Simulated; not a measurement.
# ZrSeBr: one candidate of a structure search

The task: take a trial cell of ZrSeBr to zero force and stress.

Program: an electronic-structure code. Level of theory: DFT PBE, scalar-relativistic, plane waves, PAW. These are calculated values, not measurements.

### 1 Starting point

The structure is hexagonal, space group P-6m2 (No. 187). Conventional cell: a = 4.398 Å, b = 4.398 Å, c = 4.319 Å, α = 90.00°, β = 90.00°, γ = 120.00°. Around Zr (site symmetry -6m2) lie 6 Se at 3.33 Å and 6 Br at 3.33 Å. Se (site symmetry -6m2) is surrounded by 3 Br at 2.54 Å and 6 Zr at 3.33 Å. Br (site symmetry -6m2) is surrounded by 3 Se at 2.54 Å and 6 Zr at 3.33 Å.

Structure file:

```
Zr Se Br
1.0
     4.39789    0.00000    0.00000
    -2.19894    3.80868    0.00000
     0.00000    0.00000    4.31941
Zr Se Br
1 1 1
Direct
  0.00000 0.00000 0.50000
  0.33333 0.66667 0.00000
  0.66667 0.33333 0.00000
```

A structure generator made this guess: species swapped into a database cell of GdNiAs (P-6m2, No. 187), with Zr on the Gd sites, Se on the Ni sites and Br on the As sites. Lengths come from tabulated atomic sizes and are only a guess.

### 2 A first look at the guess

Input file input.yaml:

```yaml
crystal:
  lattice:
    - [4.39788532, 0.0, 0.0]
    - [-2.19894266, 3.80868041, 0.0]
    - [0.0, 0.0, 4.31940651]
  atoms:
    - { symbol: Zr, position: [0.0, 0.0, 0.5] }
    - { symbol: Se, position: [0.33333333, 0.66666667, 0.0] }
    - { symbol: Br, position: [0.66666667, 0.33333333, 0.0] }
basis:
  ecutwfc: 420
kpoints:
  mp_grid: { grid: [6, 6, 4] }
hamiltonian:
  xc: pbe
scf:
  occupations: { method: gaussian, width: 0.1 }
  lower_state_search: "off"
output:
  forces: true
  stress: true
  eigenvalues: true
```

Run with:

```sh
> dft run input.yaml --threads 1 --pin off --max-ram 2048MiB --backend cpu --events-out ev --progress --plain --runs-dir out
```

Log, cut to the lines that bear on the results:

```text
[...]
SCF converged after 8 iterations
Free energy (F): -12433.335775 eV
[...]
E sigma→0 (E₀):  -12433.324020 eV
Entropy (-TS):   -0.023509 eV (-7.836 meV/atom)
Fermi energy:    11.057635 eV
[...]
--- Forces (eV/Å), atoms counted from 1 ---
  atom   1  Zr     0.00000000    -0.00000000    -0.00000000
  atom   2  Se     0.00000000    -0.00000000    -0.00000000
  atom   3  Br     0.00000000     0.00000000     0.00000000
[...]
--- Stress (GPa, compression-positive) ---
       15.924593      -0.000000      -0.000000
       -0.000000      15.924593      -0.000000
       -0.000000      -0.000000     -17.027004
  P = ⅓ Tr σ = 4.9407 GPa (49.407 kbar)
--- Band table (eV; the first three rows and the last of 21) ---
  k-point 0: bands = ["-39.6018", "-37.8290", "-37.8290", "-37.7549", "-37.7549", "-37.7317", "-17.5720", "-17.5720", "-17.5410", "-7.4285", "-1.2640", "4.0190", "4.0190", "5.0494", "8.8551", "8.8551", "9.0091", "9.8030", "10.5253", "11.3128", "11.3128", "11.4884"]
[...]
```

Wall time 4.5 s (1 thread of Arm Neoverse V1, shared host); peak memory 0.35 GiB.

From the probe: pressure 4.9 GPa, largest force 0.00 eV/Å, gap on this mesh none (metal). A guess like this is first relaxed loosely on the coarse mesh.

### 3 Rough relaxation on the coarse mesh

Changes to input.yaml since step 2:

```diff
@@ -22 +22,6 @@
   eigenvalues: true
+relax:
+  adjacent_minimum: "off"
+  f_tol: 0.04
+  max_steps: 70
+  cell: { stress_tol: 0.4 }
```

Run with:

```sh
> dft run input.yaml --threads 1 --pin off --max-ram 2048MiB --backend cpu --events-out ev --progress --plain --runs-dir out
```

Log:

```text
Warning: RAYON_NUM_THREADS=1 ignored (pool sized by the plan → 1); use --threads N
Engine: dft, aarch64-unknown-linux-gnu
Pseudopotentials: kind: paw
Pseudopotential: Zr, paw, valence charge 12, recommended cutoff 420 eV (normal), Zr.paw
Pseudopotential: Se, paw, valence charge 16, recommended cutoff 420 eV (normal), Se.paw
Pseudopotential: Br, paw, valence charge 7, recommended cutoff 420 eV (normal), Br.paw
Functional definition: PBE
  parameter kappa = 0.804
  parameter beta = 0.06672455060314922
  exchange = pbe_x(kappa = kappa, mu = beta*pi^2/3)
  correlation = pbe_c(beta = beta)
Crystal: 3 atoms, lattice volume = 72.351 Å³
Basis set: ecut = 420 eV, 1461 PW (Γ), exchange–correlation on 60×60×60 points (8 copies of the dense FFT grid, shifted against one another)
Bands: 22, of which v1, the nominal top of the filled ones, is band 18 counted from 1 (17 counted from 0)
Symmetry: 12 space group operations
Space group: P-6m2 (ITA 187), of the structure as read, at distance tolerance 4.2e-5 Å
k-points: 21 of 144 (time reversal used)
Non-local potential: Zr, projectors of the file, l = 0: 3, l = 1: 2, l = 2: 2, l = 3: 2
Non-local potential: Se, projectors of the file, l = 0: 2, l = 1: 2, l = 2: 3, l = 3: 1
Non-local potential: Br, projectors of the file, l = 0: 2, l = 1: 2, l = 2: 2
PAW form: soft (Blöchl's): semilocal exchange-correlation on the pseudo side does not see the compensation charge
PAW one-centre angular grid: Zr, 590 points (default); XC on 64 Gauss nodes
PAW one-centre angular grid: Se, 590 points (default); XC on 64 Gauss nodes
PAW one-centre angular grid: Br, 110 points (default); XC on 64 Gauss nodes
Initial density: superposition of atomic densities (neutral atoms: chi_scale 0, normalization atom), corrected by the library's trained network
Initial wavefunctions: pseudopotential atomic-orbital guess
Functional: x = pbe(κ = 0.804, μ = 0.2195149727645171), c = pbe(β = 0.06672455060314922)
SCF iter   1: F=—  HF=-12433.347427 eV  |F-HF|=—  |Δ(HF+E_count)|=         —  Δρ=6.01e-3  dr2=5.36e-2  ethr=1.77e-3  ⟨swp⟩=5.6  Hψ=2000  notcnv=0
preconditioner: auto → Kerker (q_TF=auto, 2.417 Å⁻¹)  [metal: Δε(μ)=0.042 eV  Ē_g=6.118 eV  σ=0.100 eV  W_gap=0.23  n_scr=20 (ndim 8)  ℏωp=16.9 eV  f_vac=0.000  D(μ)=4.91/eV (n_scr^D=58)]
SCF iter   2: F=—  HF=-12433.339626 eV  |F-HF|=—  |Δ(HF+E_count)|=   7.80e-3  Δρ=3.45e-3  dr2=1.83e-2  ethr=1.53e-4  ⟨swp⟩=1.5  Hψ=640  notcnv=0
SCF iter   3: F=—  HF=-12433.336214 eV  |F-HF|=—  |Δ(HF+E_count)|=   3.41e-3  Δρ=1.09e-3  dr2=2.17e-3  ethr=5.22e-5  ⟨swp⟩=2.0  Hψ=530  notcnv=0
SCF iter   4: F=—  HF=-12433.335797 eV  |F-HF|=—  |Δ(HF+E_count)|=   4.17e-4  Δρ=4.74e-4  dr2=2.43e-4  ethr=6.20e-6  ⟨swp⟩=2.8  Hψ=845  notcnv=0
SCF iter   5: F=—  HF=-12433.335783 eV  |F-HF|=—  |Δ(HF+E_count)|=   1.43e-5  Δρ=1.69e-4  dr2=2.79e-5  ethr=6.94e-7  ⟨swp⟩=2.0  Hψ=800  notcnv=0
SCF iter   6: F=—  HF=-12433.335774 eV  |F-HF|=—  |Δ(HF+E_count)|=   8.78e-6  Δρ=5.52e-5  dr2=2.53e-6  ethr=7.97e-8  ⟨swp⟩=2.0  Hψ=808  notcnv=0
SCF iter   7: F=—  HF=-12433.335775 eV  |F-HF|=—  |Δ(HF+E_count)|=   7.92e-7  Δρ=1.97e-5  dr2=3.39e-7  ethr=7.24e-9  ⟨swp⟩=2.0  Hψ=766  notcnv=0
SCF iter   8: F=-12433.335775 eV  HF=-12433.335775 eV  |F-HF|=1.45e-9  |Δ(HF+E_count)|=   7.87e-8  Δρ=4.86e-6  dr2=2.55e-8  ethr=2.86e-10  ⟨swp⟩=6.1  Hψ=2052  notcnv=0
SCF 1 converged in 8 iterations: F = -12433.335775 eV  dr2 = 2.55e-8
relax step   1: F+E_penalty+E_count = -12433.33577476 eV  Δ(F+E_penalty+E_count) = +0.000e0 eV  max|allowed force component| = 3.994e-16 eV/Å  Δτ_max = 0.0000 Å  P = +4.941 GPa  Ω = 72.351 Å³  (8 SCF iters, dr2 threshold 1.00e-7 eV, accepted)
Crystal: 3 atoms, lattice volume = 73.757 Å³
Basis set: ecut = 420 eV, 1447 PW (Γ), exchange–correlation on 60×60×60 points (8 copies of the dense FFT grid, shifted against one another)
Initial density: handed on by an earlier stage of this run
Initial wavefunctions: those handed on with the density
iter 1 solved again at ethr=4.66e-4 eV; its pass at ethr=3.10e-3 eV (dr2=1.63e-1 eV) is discarded
SCF iter   1: F=—  HF=-12434.188937 eV  |F-HF|=—  |Δ(HF+E_count)|=         —  Δρ=9.92e-3  dr2=1.66e-1  ethr=4.66e-4  ⟨swp⟩=1.1  Hψ=2992  notcnv=0
preconditioner: auto → Kerker (q_TF=auto, 2.410 Å⁻¹)  [metal: Δε(μ)=0.056 eV  Ē_g=6.192 eV  σ=0.100 eV  W_gap=0.30  n_scr=20 (ndim 8)  ℏωp=16.7 eV  f_vac=0.000  D(μ)=4.30/eV (n_scr^D=46)]
SCF iter   2: F=—  HF=-12434.168494 eV  |F-HF|=—  |Δ(HF+E_count)|=   2.04e-2  Δρ=5.61e-3  dr2=5.95e-2  ethr=4.66e-4  ⟨swp⟩=1.1  Hψ=464  notcnv=0
SCF iter   3: F=—  HF=-12434.156467 eV  |F-HF|=—  |Δ(HF+E_count)|=   1.20e-2  Δρ=1.09e-3  dr2=1.69e-3  ethr=1.70e-4  ⟨swp⟩=1.7  Hψ=499  notcnv=0
SCF iter   4: F=—  HF=-12434.156408 eV  |F-HF|=—  |Δ(HF+E_count)|=   5.93e-5  Δρ=3.81e-4  dr2=1.45e-4  ethr=4.83e-6  ⟨swp⟩=2.0  Hψ=818  notcnv=0
SCF iter   5: F=—  HF=-12434.156266 eV  |F-HF|=—  |Δ(HF+E_count)|=   1.41e-4  Δρ=2.34e-4  dr2=4.93e-5  ethr=4.15e-7  ⟨swp⟩=2.0  Hψ=817  notcnv=0
SCF iter   6: F=—  HF=-12434.156289 eV  |F-HF|=—  |Δ(HF+E_count)|=   2.27e-5  Δρ=5.45e-5  dr2=2.50e-6  ethr=1.41e-7  ⟨swp⟩=2.1  Hψ=804  notcnv=0
SCF iter   7: F=—  HF=-12434.156289 eV  |F-HF|=—  |Δ(HF+E_count)|=   1.78e-7  Δρ=1.88e-5  dr2=3.79e-7  ethr=8.57e-10  ⟨swp⟩=7.7  Hψ=2426  notcnv=0
SCF iter   8: F=-12434.156289 eV  HF=-12434.156289 eV  |F-HF|=1.74e-9  |Δ(HF+E_count)|=   3.09e-8  Δρ=4.81e-6  dr2=2.46e-8  ethr=8.57e-10  ⟨swp⟩=4.7  Hψ=1649  notcnv=0
SCF 2 converged in 8 iterations: F = -12434.156289 eV  dr2 = 2.46e-8
relax step   2: F+E_penalty+E_count = -12434.15628921 eV  Δ(F+E_penalty+E_count) = -8.205e-1 eV  max|allowed force component| = 1.050e-15 eV/Å  Δτ_max = 0.0000 Å  P = +0.641 GPa  Ω = 73.757 Å³  energy of the carried Pulay correction = -1.494e-4 eV  (8 SCF iters, dr2 threshold 3.00e-7 eV, accepted)
Crystal: 3 atoms, lattice volume = 72.830 Å³
Basis set: ecut = 420 eV, 1411 PW (Γ), exchange–correlation on 60×60×60 points (8 copies of the dense FFT grid, shifted against one another)
iter 1 solved again at ethr=3.11e-4 eV; its pass at ethr=3.10e-3 eV (dr2=1.09e-1 eV) is discarded
SCF iter   1: F=—  HF=-12434.836624 eV  |F-HF|=—  |Δ(HF+E_count)|=         —  Δρ=8.45e-3  dr2=1.09e-1  ethr=3.11e-4  ⟨swp⟩=1.1  Hψ=3115  notcnv=0
preconditioner: auto → Kerker (q_TF=auto, 2.415 Å⁻¹)  [metal: Δε(μ)=0.066 eV  Ē_g=7.542 eV  σ=0.100 eV  W_gap=0.36  n_scr=20 (ndim 8)  ℏωp=17.9 eV  f_vac=0.000  D(μ)=3.95/eV (n_scr^D=32)]
SCF iter   2: F=—  HF=-12434.821721 eV  |F-HF|=—  |Δ(HF+E_count)|=   1.49e-2  Δρ=4.72e-3  dr2=3.78e-2  ethr=3.11e-4  ⟨swp⟩=1.2  Hψ=467  notcnv=0
SCF iter   3: F=—  HF=-12434.813544 eV  |F-HF|=—  |Δ(HF+E_count)|=   8.18e-3  Δρ=1.04e-3  dr2=1.43e-3  ethr=1.08e-4  ⟨swp⟩=2.2  Hψ=736  notcnv=0
SCF iter   4: F=—  HF=-12434.813479 eV  |F-HF|=—  |Δ(HF+E_count)|=   6.53e-5  Δρ=4.19e-4  dr2=2.53e-4  ethr=4.10e-6  ⟨swp⟩=2.0  Hψ=813  notcnv=0
SCF iter   5: F=—  HF=-12434.813280 eV  |F-HF|=—  |Δ(HF+E_count)|=   1.99e-4  Δρ=2.21e-4  dr2=4.56e-5  ethr=7.23e-7  ⟨swp⟩=2.0  Hψ=801  notcnv=0
SCF iter   6: F=—  HF=-12434.813296 eV  |F-HF|=—  |Δ(HF+E_count)|=   1.65e-5  Δρ=7.26e-5  dr2=6.17e-6  ethr=1.30e-7  ⟨swp⟩=2.0  Hψ=816  notcnv=0
SCF iter   7: F=—  HF=-12434.813296 eV  |F-HF|=—  |Δ(HF+E_count)|=   5.93e-7  Δρ=2.13e-5  dr2=3.89e-7  ethr=1.76e-8  ⟨swp⟩=2.0  Hψ=807  notcnv=0
SCF iter   8: F=-12434.813296 eV  HF=-12434.813296 eV  |F-HF|=3.83e-9  |Δ(HF+E_count)|=   3.44e-8  Δρ=5.70e-6  dr2=3.11e-8  ethr=8.57e-10  ⟨swp⟩=7.3  Hψ=2402  notcnv=0
SCF 3 converged in 8 iterations: F = -12434.813296 eV  dr2 = 3.11e-8
relax step   3: F+E_penalty+E_count = -12434.81329583 eV  Δ(F+E_penalty+E_count) = -6.570e-1 eV  max|allowed force component| = 2.795e-16 eV/Å  Δτ_max = 0.0000 Å  P = -0.906 GPa  Ω = 72.830 Å³  energy of the carried Pulay correction = -7.397e-5 eV  (8 SCF iters, dr2 threshold 3.00e-7 eV, accepted)
[... 13 lines left out ...]
relax step   4: F+E_penalty+E_count = -12435.40477755 eV  Δ(F+E_penalty+E_count) = -5.915e-1 eV  max|allowed force component| = 9.753e-17 eV/Å  Δτ_max = 0.0000 Å  P = -1.734 GPa  Ω = 71.192 Å³  energy of the carried Pulay correction = +7.268e-5 eV  (7 SCF iters, dr2 threshold 3.00e-7 eV, accepted)
[... 12 lines left out ...]
relax step   5: F+E_penalty+E_count = -12435.83434533 eV  Δ(F+E_penalty+E_count) = -4.296e-1 eV  max|allowed force component| = 1.561e-16 eV/Å  Δτ_max = 0.0000 Å  P = -1.219 GPa  Ω = 68.760 Å³  energy of the carried Pulay correction = +3.042e-4 eV  (7 SCF iters, dr2 threshold 3.00e-7 eV, accepted)
[... 13 lines left out ...]
relax step   6: F+E_penalty+E_count = -12436.03008760 eV  Δ(F+E_penalty+E_count) = -1.957e-1 eV  max|allowed force component| = 1.064e-16 eV/Å  Δτ_max = 0.0000 Å  P = +0.808 GPa  Ω = 65.952 Å³  energy of the carried Pulay correction = +5.843e-4 eV  (8 SCF iters, dr2 threshold 3.00e-7 eV, accepted)
[... 13 lines left out ...]
relax step   7: F+E_penalty+E_count = -12436.04095075 eV  Δ(F+E_penalty+E_count) = -1.086e-2 eV  max|allowed force component| = 1.126e-16 eV/Å  Δτ_max = 0.0000 Å  P = -0.146 GPa  Ω = 66.918 Å³  energy of the carried Pulay correction = +4.804e-4 eV  (8 SCF iters, dr2 threshold 3.00e-7 eV, accepted)
[... 10 lines left out ...]
relax step   8: F+E_penalty+E_count = -12436.04230947 eV  Δ(F+E_penalty+E_count) = -1.359e-3 eV  max|allowed force component| = 2.853e-16 eV/Å  Δτ_max = 0.0000 Å  P = +0.022 GPa  Ω = 66.759 Å³  energy of the carried Pulay correction = +4.962e-4 eV  (6 SCF iters, dr2 threshold 3.00e-7 eV, accepted)
[... 10 lines left out ...]
relax step   9: F+E_penalty+E_count = -12436.04407665 eV  Δ(F+E_penalty+E_count) = -1.767e-3 eV  max|allowed force component| = 5.883e-16 eV/Å  Δτ_max = 0.0000 Å  P = +0.022 GPa  Ω = 66.758 Å³  energy of the carried Pulay correction = +4.945e-4 eV  (6 SCF iters, dr2 threshold 3.00e-7 eV, accepted)
Basis set: ecut = 420 eV, 1301 PW (Γ), exchange–correlation on 72×72×48 points (8 copies of the dense FFT grid, shifted against one another)
Initial wavefunctions: pseudopotential atomic-orbital guess (no wavefunctions were taken with the density)
iter 1 solved again at ethr=6.99e-8 eV; its pass at ethr=3.10e-3 eV (dr2=2.45e-5 eV) is discarded
SCF iter   1: F=—  HF=-12436.043837 eV  |F-HF|=—  |Δ(HF+E_count)|=         —  Δρ=8.56e-4  dr2=1.27e-5  ethr=6.99e-8  ⟨swp⟩=4.0  Hψ=3518  notcnv=0
preconditioner: auto → none  [metal: Δε(μ)=0.026 eV  Ē_g=7.593 eV  σ=0.100 eV  W_gap=0.14  n_scr=8 (ndim 8)  ℏωp=18.7 eV  f_vac=0.000  D(μ)=4.60/eV (n_scr^D=44)]
SCF iter   2: F=—  HF=-12436.045088 eV  |F-HF|=—  |Δ(HF+E_count)|=   1.25e-3  Δρ=4.28e-4  dr2=3.31e-6  ethr=3.62e-8  ⟨swp⟩=2.2  Hψ=786  notcnv=0
SCF iter   3: F=—  HF=-12436.045500 eV  |F-HF|=—  |Δ(HF+E_count)|=   4.12e-4  Δρ=4.88e-5  dr2=4.47e-7  ethr=9.45e-9  ⟨swp⟩=2.6  Hψ=652  notcnv=0
SCF iter   4: F=—  HF=-12436.045505 eV  |F-HF|=—  |Δ(HF+E_count)|=   4.59e-6  Δρ=9.60e-6  dr2=1.76e-8  ethr=1.28e-9  ⟨swp⟩=2.6  Hψ=821  notcnv=0
SCF iter   5: F=—  HF=-12436.045505 eV  |F-HF|=—  |Δ(HF+E_count)|=   1.53e-7  Δρ=2.22e-6  dr2=6.18e-9  ethr=5.04e-11  ⟨swp⟩=2.4  Hψ=797  notcnv=0
SCF iter   6: F=-12436.045505 eV  HF=-12436.045505 eV  |F-HF|=3.86e-10  |Δ(HF+E_count)|=   1.91e-9  Δρ=8.30e-7  dr2=8.47e-10  ethr=5.49e-12  ⟨swp⟩=3.1  Hψ=1535  notcnv=0
SCF 10 converged in 6 iterations: F = -12436.045505 eV  dr2 = 8.47e-10
relax step  10: F+E_penalty+E_count = -12436.04550487 eV  Δ(F+E_penalty+E_count) = -1.428e-3 eV  max|allowed force component| = 6.021e-16 eV/Å  Δτ_max = 0.0000 Å  P = +0.063 GPa  Ω = 66.758 Å³  stress off target by 2.26e-1 GPa  SCF on the basis re-selected at this cell (its energy is not comparable with the rows above)  (6 SCF iters)
basis re-selected at this cell: Δ(F+E_penalty+E_count) = -1.428e-3 eV, ΔP = +0.041 GPa vs the last step (what re-selecting the basis moved, of the pressure what is left beyond the Pulay correction that the steps carried, after the strain that the cell walked since its last selection, with what the two solves' SCF thresholds leave and, on support functions, any second-order correction that the steps lacked; it is no measure of the basis error at this ecutwfc). The dense FFT grid was sized anew with the basis: this SCF ran on 36×36×24 points, the steps before it on 30×30×30, so part of this shift can come from that change (see relax.cell in the input reference). This SCF's stress stands 2.26e-1 GPa from its target on what of the cell is left free (relax.cell.stress_tol is 4.00e-1 GPa) and its largest allowed force component is 6.02e-16 eV/Å (relax.f_tol is 4.00e-2 eV/Å): within both
SCF converged after 6 iterations
Free energy (F): -12436.045505 eV
Harris-Foulkes:  -12436.045505 eV  (|F-HF|=3.86e-10)
Internal energy: -12436.022523 eV  (E = F + TS)
E sigma→0 (E₀):  -12436.034014 eV
Entropy (-TS):   -0.022982 eV (-7.661 meV/atom)
Fermi energy:    11.815738 eV
--- Per-component energies (eV) ---
  E_band       = -450.550160
  E_kinetic    = 582.479431
  E_local      = -3220.986933  (includes V_loc(G=0)·N_el)
  E_nonlocal   = -443.361753
  E_hartree    = 1448.295124
  E_xc         = -529.118190
  E_vxc        = -391.256013  (∫ρ·V_xc dr)
  E_paw        = -7112.658158  (= ΣΔE_a)
  E_vpaw       = 125.985929  (= ΣTr[D̂ρ^β])
  E_aug_tail   = -0.000581  (compensation charges beyond the density's cutoff)
  E_ewald      = -3160.671463
  E_smearing   = -0.022982  (= −TS)
  E_closure    = 0.000000  (closes the sum)
  Σ components = -12436.045505   (vs F -12436.045505, Δ=0.00e0)
--- Forces (eV/Å), atoms counted from 1 ---
  atom   1  Zr    -0.00000000     0.00000000     0.00000000
  atom   2  Se    -0.00000000     0.00000000     0.00000000
  atom   3  Br     0.00000000    -0.00000000    -0.00000000
  max |Σ_I F_I| component: 6.36e-16 eV/Å
--- Stress (GPa, compression-positive) ---
        0.207257       0.000000      -0.000000
        0.000000       0.207257      -0.000000
       -0.000000      -0.000000      -0.226023
  P = ⅓ Tr σ = 0.0628 GPa (0.628 kbar)
--- Band table (eV; the first three rows and the last of 21) ---
  k-point 0: bands = ["-38.6858", "-36.5098", "-36.5098", "-36.4779", "-36.4779", "-36.4707", "-16.7604", "-16.7604", "-16.1894", "-5.6539", "-1.3577", "5.1493", "5.1493", "9.0057", "9.0057", "9.1596", "9.6010", "12.4274", "12.8344", "13.4838", "13.4838", "13.4842"]
  k-point 1: bands = ["-38.6646", "-36.5097", "-36.5097", "-36.4785", "-36.4785", "-36.4680", "-16.7341", "-16.7341", "-16.4304", "-5.2635", "-0.9182", "5.6674", "5.6674", "6.2064", "8.7117", "8.7117", "9.7485", "11.5630", "12.4920", "12.4920", "13.7043", "13.7043"]
  k-point 2: bands = ["-38.6434", "-36.5097", "-36.5097", "-36.4792", "-36.4792", "-36.4653", "-16.7077", "-16.7077", "-16.6620", "-4.8038", "-0.3574", "4.2769", "6.3507", "6.3507", "7.9535", "8.4396", "8.4396", "11.2230", "11.2230", "14.3732", "14.3732", "14.8960"]
  k-point 20: bands = ["-38.6432", "-36.5097", "-36.5097", "-36.4792", "-36.4792", "-36.4653", "-16.7128", "-16.7128", "-16.6569", "-4.5291", "-1.2996", "5.2606", "5.4679", "6.5752", "7.5903", "8.5574", "11.4894", "12.4997", "12.6436", "12.7112", "12.7625", "13.4491"]
--- Relaxed structure (9 steps of the walk, 9 accepted, 1 SCFs on fresh bases) ---
  F+E_penalty+E_count = -12436.04550487 eV   max|allowed force component| = 6.021e-16 eV/Å   (the final SCF, on the basis selected at the relaxed cell)
  cell:  # Å, volume = 66.7582 Å³
    - [4.900882412834885, 4.878445498132243e-33, 3.252296998754829e-33]
    - [-2.4504412064174423, 4.244288670475385, -1.0050120246354453e-17]
    - [3.4604492365547164e-33, -1.1397794024439436e-17, 3.2094120229545493]
  atoms:
    - { symbol: Zr, position: [-7.703719777548943e-34, -2.8888949165808538e-33, 0.4999999999999999] }
    - { symbol: Se, position: [0.3333333333333333, 0.6666666666666666, 0.0] }
    - { symbol: Br, position: [0.6666666666666666, 0.3333333333333333, 1.1555579666323415e-33] }
```

Run time: 49 s. Hardware: 1 thread of Arm Neoverse V1, shared host; peak memory 0.38 GiB.

Step by step:

| step | energy from step 1 (eV/cell) | largest force component (eV/Å) | pressure (GPa) | volume (Å³) |
| --- | --- | --- | --- | --- |
| 1 | 0.0000 | 0.0000 | 4.94 | 72.35 |
| 2 | -0.8205 | 0.0000 | 0.64 | 73.76 |
| 3 | -1.4775 | 0.0000 | -0.91 | 72.83 |
| 4 | -2.0690 | 0.0000 | -1.73 | 71.19 |
| 5 | -2.4986 | 0.0000 | -1.22 | 68.76 |
| 6 | -2.6943 | 0.0000 | 0.81 | 65.95 |
| 7 | -2.7052 | 0.0000 | -0.15 | 66.92 |
| 8 | -2.7065 | 0.0000 | 0.02 | 66.76 |
| 9 | -2.7083 | 0.0000 | 0.02 | 66.76 |
| 10 | -2.7097 | 0.0000 | 0.06 | 66.76 |

Step 1 is the start. Step 10 repeats the geometry before it on a plane-wave basis chosen anew for that cell, so its energy need not be comparable with the rows above.

|  | before | after | change |
| --- | --- | --- | --- |
| a (Å) | 4.398 | 4.901 | +11.4 % |
| b (Å) | 4.398 | 4.901 | +11.4 % |
| c (Å) | 4.319 | 3.209 | -25.7 % |
| volume (Å³/atom) | 24.12 | 22.25 | -7.7 % |
| shortest distance (Å) | 2.539 | 2.830 | +11.4 % |
| space group (0.01 Å) | P-6m2 | P-6m2 | same |

Forces and stress were held to the start's 12 operations: a distortion of lower symmetry was not tested.

(Part 1 of 3 ends here.)
